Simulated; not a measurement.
# ZnS: stress in a strained cell, part 2 of 2

ZnS is deformed so: equal xx and yy strain of +3 %. What stress and forces result, by LAPW, PAW and all-electron datasets made for the crystal?

DFT PBEsol; a database cell (COD). «Crystal datasets» are all-electron PAW datasets made for this crystal.

## 5. All-electron PAW on datasets made for the crystal

Input file input.yaml:

```yaml
crystal:
  lattice:
    - [3.925328745, 0.0, 0.0]
    - [-1.9626643725, 3.3994344114, 0.0]
    - [0.0, 0.0, 6.234]
  atoms:
    - { symbol: Zn, position: [0.3333333333, 0.6666666667, 0.0] }
    - { symbol: Zn, position: [0.6666666667, 0.3333333333, 0.5] }
    - { symbol: S, position: [0.3333333333, 0.6666666667, 0.385] }
    - { symbol: S, position: [0.6666666667, 0.3333333333, 0.885] }
kpoints:
  mp_grid: { grid: [8, 8, 5] }
scf:
  occupations: { method: fermi_dirac, width: 0.03 }
hamiltonian:
  xc: pbesol
  pseudopotentials: { kind: all_electron, datasets: crystal }
output:
  forces: true
  stress: true
  eigenvalues: true
  efg: { contact_densities: true }
```

Run with:

```bash
$ dft run input.yaml --threads 1 --pin off --max-ram 6144MiB --backend cpu --events-out ev --progress --plain --runs-dir out
```

The log of the run:

```text
hamiltonian.pseudopotentials.datasets: crystal makes datasets for this crystal and solves the spheres of its atoms anew in each pass: cutoff 280.0 eV, the density's 1120.0 eV; for an error of 0.50 meV an atom under PBE, 2.0 meV for the cell; an energy difference from a run of another recipe may be off by several times the error for the cell, under r2SCAN by more, where some 0.1 meV an atom stays at smaller errors; S in spheres of 1.085 Å, 6 of its electrons in bands; Zn in spheres of 1.286 Å, 12 of its electrons in bands, 8 on its site; only band paths and densities of states list, in semicore columns, the levels of the semicore shells that are solved separately: 3s of Zn, 3p of Zn
Engine: dft
Pseudopotentials: kind: all_electron
Pseudopotential: Zn, paw, valence charge 20, recommended cutoff 280 eV (normal), Koelling and Harmon's equation, gaussian nucleus
Pseudopotential: S, paw, valence charge 6, recommended cutoff 280 eV (normal), Koelling and Harmon's equation, gaussian nucleus
Functional definition: PBEsol
  exchange = pbesol_x
  correlation = pbesol_c
Crystal: 4 atoms, lattice volume = 83.186 Å³
Basis set: ecut = 280 eV, 881 PW (Γ), exchange–correlation on 48×48×72 points (8 copies of the dense FFT grid, shifted against one another)
Bands: 22, of which v1, the nominal top of the filled ones, is band 18 counted from 1 (17 counted from 0)
Symmetry: 12 space group operations
Space group: P63mc (ITA 186), of the structure as read, at distance tolerance 4.4e-5 Å
k-points: 30 of 320 (time reversal used)
Non-local potential: Zn, projectors of the file, l = 0: 1, l = 1: 1, l = 2: 2
Non-local potential: S, projectors of the file, l = 0: 1, l = 1: 1, l = 2: 2
PAW form: soft (Blöchl's): semilocal exchange-correlation on the pseudo side does not see the compensation charge
PAW one-centre angular grid: Zn, 590 points (default); XC on its mesh's 1901 points in the sphere
PAW one-centre angular grid: S, 110 points (default); XC on its mesh's 1909 points in the sphere
Initial density: superposition of atomic densities (neutral atoms: chi_scale 0, normalization atom)
Initial wavefunctions: pseudopotential atomic-orbital guess
Functional: x = pbesol(κ = 0.804, μ = 0.12345679012345678), c = pbesol(β = 0.046)
iter 1 solved again at ethr=6.62e-3 eV; its pass at ethr=1.00e-1 eV (dr2=2.38e0 eV) is discarded
SCF iter   1: F=—  HF=-119364.644431 eV  |F-HF|=—  |Δ(HF+E_count)|=         —  Δρ=4.03e-2  dr2=2.30e0  ethr=6.62e-3  ⟨swp⟩=2.7  Hψ=3352  notcnv=0
preconditioner: auto → Resta (q_TF=auto, 2.373 Å⁻¹)  ε∞=7.3  [insulator: Δε(μ)=2.098 eV  Ē_g=9.712 eV  σ=0.030 eV  W_gap=1.00  n_scr=22 (ndim 8)  ℏωp=24.4 eV  f_vac=0.014  D(μ)=0.00/eV (n_scr^D=0)  ε∞_Penn≈7.3]
SCF iter   2: F=—  HF=-119364.117915 eV  |F-HF|=—  |Δ(HF+E_count)|=   5.27e-1  Δρ=1.95e-2  dr2=4.01e-1  ethr=6.39e-3  ⟨swp⟩=3.0  Hψ=1519  notcnv=0  defer=1
SCF iter   3: F=—  HF=-119364.069888 eV  |F-HF|=—  |Δ(HF+E_count)|=   4.80e-2  Δρ=1.12e-2  dr2=1.11e-1  ethr=1.11e-3  ⟨swp⟩=3.5  Hψ=1863  notcnv=0  defer=6
iter 4 solved again at ethr=2.67e-5 eV; its pass at ethr=3.07e-4 eV (dr2=9.61e-3 eV) is discarded
SCF iter   4: F=—  HF=-119364.003208 eV  |F-HF|=—  |Δ(HF+E_count)|=   6.67e-2  Δρ=4.16e-3  dr2=9.63e-3  ethr=2.67e-5  ⟨swp⟩=2.1  Hψ=3385  notcnv=0  defer=3
SCF iter   5: F=—  HF=-119364.002562 eV  |F-HF|=—  |Δ(HF+E_count)|=   6.45e-4  Δρ=1.44e-3  dr2=1.52e-3  ethr=2.67e-5  ⟨swp⟩=2.2  Hψ=1323  notcnv=0  defer=3
SCF iter   6: F=—  HF=-119364.005443 eV  |F-HF|=—  |Δ(HF+E_count)|=   2.88e-3  Δρ=3.24e-4  dr2=1.25e-4  ethr=4.24e-6  ⟨swp⟩=3.1  Hψ=1555  notcnv=0  defer=3
SCF iter   7: F=—  HF=-119364.005507 eV  |F-HF|=—  |Δ(HF+E_count)|=   6.42e-5  Δρ=1.27e-4  dr2=2.51e-5  ethr=3.47e-7  ⟨swp⟩=3.0  Hψ=1444  notcnv=0  defer=1
SCF iter   8: F=—  HF=-119364.005542 eV  |F-HF|=—  |Δ(HF+E_count)|=   3.54e-5  Δρ=3.51e-5  dr2=1.95e-6  ethr=6.96e-8  ⟨swp⟩=3.0  Hψ=1432  notcnv=0  defer=1
SCF iter   9: F=—  HF=-119364.005546 eV  |F-HF|=—  |Δ(HF+E_count)|=   3.67e-6  Δρ=1.74e-5  dr2=2.60e-7  ethr=5.42e-9  ⟨swp⟩=3.0  Hψ=1714  notcnv=0  defer=1
SCF iter  10: F=-119364.005546 eV  HF=-119364.005546 eV  |F-HF|=9.52e-9  |Δ(HF+E_count)|=   4.95e-8  Δρ=2.23e-6  dr2=7.52e-9  ethr=7.22e-10  ⟨swp⟩=3.0  Hψ=1692  notcnv=0  defer=1
SCF 1 converged in 10 iterations: F = -119364.005544 eV  dr2 = 7.52e-9
  Residual-converged pass: ⟨swp⟩=3.2  Hψ=1584  notcnv=0  max |occ|·‖R‖ = 6.6e-6 eV (tolerance 6.7e-6 eV)  dr2=7.41e-9  dr2_onsite=2.38e-9  max |Δocc| = 1.2e-18
SCF converged after 10 iterations
Free energy (F): -119364.005544 eV
Harris-Foulkes:  -119364.005544 eV  (|F-HF|=9.52e-9)
Internal energy: -119364.005544 eV  (E = F + TS)
E sigma→0 (E₀):  -119364.005544 eV
Past the cutoff: the bands carry plane waves up to 1.75 times it, of which those up to 1.5 times it add -0.000203 eV an atom, each by itself; the spheres take 0.000252 eV an atom off the energy for waves past 1.75 times it
By the cutoff:   a pressure is off by up to 0.007 GPa (1.2 times the spheres' own share and the shells' term, over an atom's volume, and 0.004 GPa: a bound that held against runs at twice the plane waves)
Past the cutoffs: a stress includes 0.0016 GPa for waves and charges beyond them, in addition to the slope of what the spheres take
In the spheres:  the bands' charges fall short by 3.5e-6 e at most (sound up to 1e-3), those of shells solved beside the bands by 1.8e-8 e (sound up to 5e-4)
Fermi energy:    7.431217 eV
--- Per-component energies (eV) ---
  The terms above E_closure are by the made datasets' own strengths, without shells solved beside the bands.
--- Forces (eV/Å), atoms counted from 1 ---
  atom   1  Zn     0.00000000    -0.00000000     0.14971272
  atom   2  Zn    -0.00000000     0.00000000     0.14971272
  atom   3  S      0.00000000    -0.00000000    -0.14971182
  atom   4  S      0.00000000     0.00000000    -0.14971182
  max |Σ_I F_I| component: 1.80e-6 eV/Å
--- Stress (GPa, compression-positive) ---
       -5.790695       0.000000       0.000000
        0.000000      -5.790695      -0.000000
        0.000000       0.000000      -3.863821
  P = ⅓ Tr σ = -5.1484 GPa (-51.484 kbar)
  It holds what live shells' own plane waves past their cutoff add
--- PAW observables at the nuclei: V_zz in 10²¹ V/m², potentials from the cell's mean, atoms counted from 1 ---
  atom   1  Zn V_zz =    +0.559793   η = 0.0000   by run symmetry: allowed
            electrostatic potential = -3939.092712 V   contact ρ = 166335.916438 e/Å³
  atom   2  Zn V_zz =    +0.559793   η = 0.0000   by run symmetry: allowed
            electrostatic potential = -3939.092712 V   contact ρ = 166335.916438 e/Å³
  atom   3  S  V_zz =    -1.103694   η = 0.0000   by run symmetry: allowed
            electrostatic potential = -1630.637888 V   contact ρ = 19716.729206 e/Å³
  atom   4  S  V_zz =    -1.103694   η = 0.0000   by run symmetry: allowed
            electrostatic potential = -1630.637888 V   contact ρ = 19716.729206 e/Å³
--- Band table (eV; the first three rows and the last of 30) ---
  k-point 0: bands = ["-6.3287", "-5.4272", "0.3034", "0.3034", "0.3437", "0.3664", "0.3664", "0.7002", "0.7002", "0.7762", "0.7762", "0.9538", "1.5852", "5.5695", "5.5695", "6.4283", "6.4283", "6.5320", "8.3266", "9.0476"]
  k-point 1: bands = ["-6.2540", "-5.5271", "0.3066", "0.3066", "0.3389", "0.3575", "0.3575", "0.6632", "0.7097", "0.7097", "0.7712", "0.7712", "2.1829", "5.6456", "5.6456", "5.7580", "6.3397", "6.3397", "8.9983", "9.1657"]
  k-point 2: bands = ["-6.0487", "-5.7726", "0.3180", "0.3180", "0.3373", "0.3373", "0.3463", "0.4277", "0.7322", "0.7322", "0.7557", "0.7557", "3.2537", "4.4983", "5.8504", "5.8504", "6.1150", "6.1150", "9.4684", "9.6203"]
  k-point 29: bands = ["-5.2939", "-5.2519", "0.4126", "0.4455", "0.4565", "0.5221", "0.6135", "0.6169", "0.7163", "0.7201", "0.9787", "1.0125", "1.8890", "2.0062", "3.5263", "4.0096", "5.1752", "5.3987", "10.8400", "11.1475"]
```

Run time: 13 s. Hardware: 1 thread of Intel Xeon Platinum 8488C (Sapphire Rapids), shared host; peak memory 0.67 GiB.

Result: pressure -5.15 GPa; gap on the k mesh 1.79 eV; largest force 0.150 eV/Å; Vzz Zn1 0.56 (η = 0.00), S3 -1.10 (η = 0.00) (10²¹ V/m²).

## 6. Stress and forces compared

Stress (GPa, compression positive):

| method | xx | yy | zz | yz | xz | xy |
| --- | --- | --- | --- | --- | --- | --- |
| LAPW | -5.79 | -5.79 | -3.86 | 0.00 | 0.00 | 0.00 |
| PAW | -5.80 | -5.80 | -3.87 | 0.00 | 0.00 | 0.00 |
| crystal datasets | -5.79 | -5.79 | -3.86 | 0.00 | 0.00 | 0.00 |

Forces (eV/Å):

| atom | LAPW x | LAPW y | LAPW z | PAW x | PAW y | PAW z | crystal datasets x | crystal datasets y | crystal datasets z |
| --- | --- | --- | --- | --- | --- | --- | --- | --- | --- |
| Zn1 | 0.000 | 0.000 | 0.150 | 0.000 | 0.000 | 0.150 | 0.000 | 0.000 | 0.150 |
| Zn2 | 0.000 | 0.000 | 0.150 | 0.000 | 0.000 | 0.150 | 0.000 | 0.000 | 0.150 |
| S3 | 0.000 | 0.000 | -0.150 | 0.000 | 0.000 | -0.150 | 0.000 | 0.000 | -0.150 |
| S4 | 0.000 | 0.000 | -0.150 | 0.000 | 0.000 | -0.150 | 0.000 | 0.000 | -0.150 |

| method | pressure (GPa) | gap on the k mesh (eV) | largest force (eV/Å) | Vzz Zn1 (10²¹ V/m²) | Vzz S3 (10²¹ V/m²) | SCF cycles, all passes |
| --- | --- | --- | --- | --- | --- | --- |
| LAPW | -5.15 | 1.79 | 0.150 | – | – | 9 |
| PAW | -5.16 | 1.79 | 0.150 | 0.56 | -1.11 | 7 |
| crystal datasets | -5.15 | 1.79 | 0.150 | 0.56 | -1.10 | 10 |

## 7. Outcome

What follows sums up all 2 parts.

| quantity | value |
| --- | --- |
| pressure | LAPW -5.15, PAW -5.16, crystal datasets -5.15 GPa |
| largest shear or deviatoric stress (LAPW) | 1.29 GPa |

What this shows: The largest part of the stress beyond the pressure is 1.29 GPa in size, in the zz component; the atoms are carried along and not relaxed. No run of the undeformed cell stands beside it, so the pressure holds what the given cell had before the change. PAW: stress within 0.01 GPa of LAPW, forces within 1 meV/Å. Crystal datasets: stress within 0.01 GPa of LAPW, forces within 1 meV/Å.
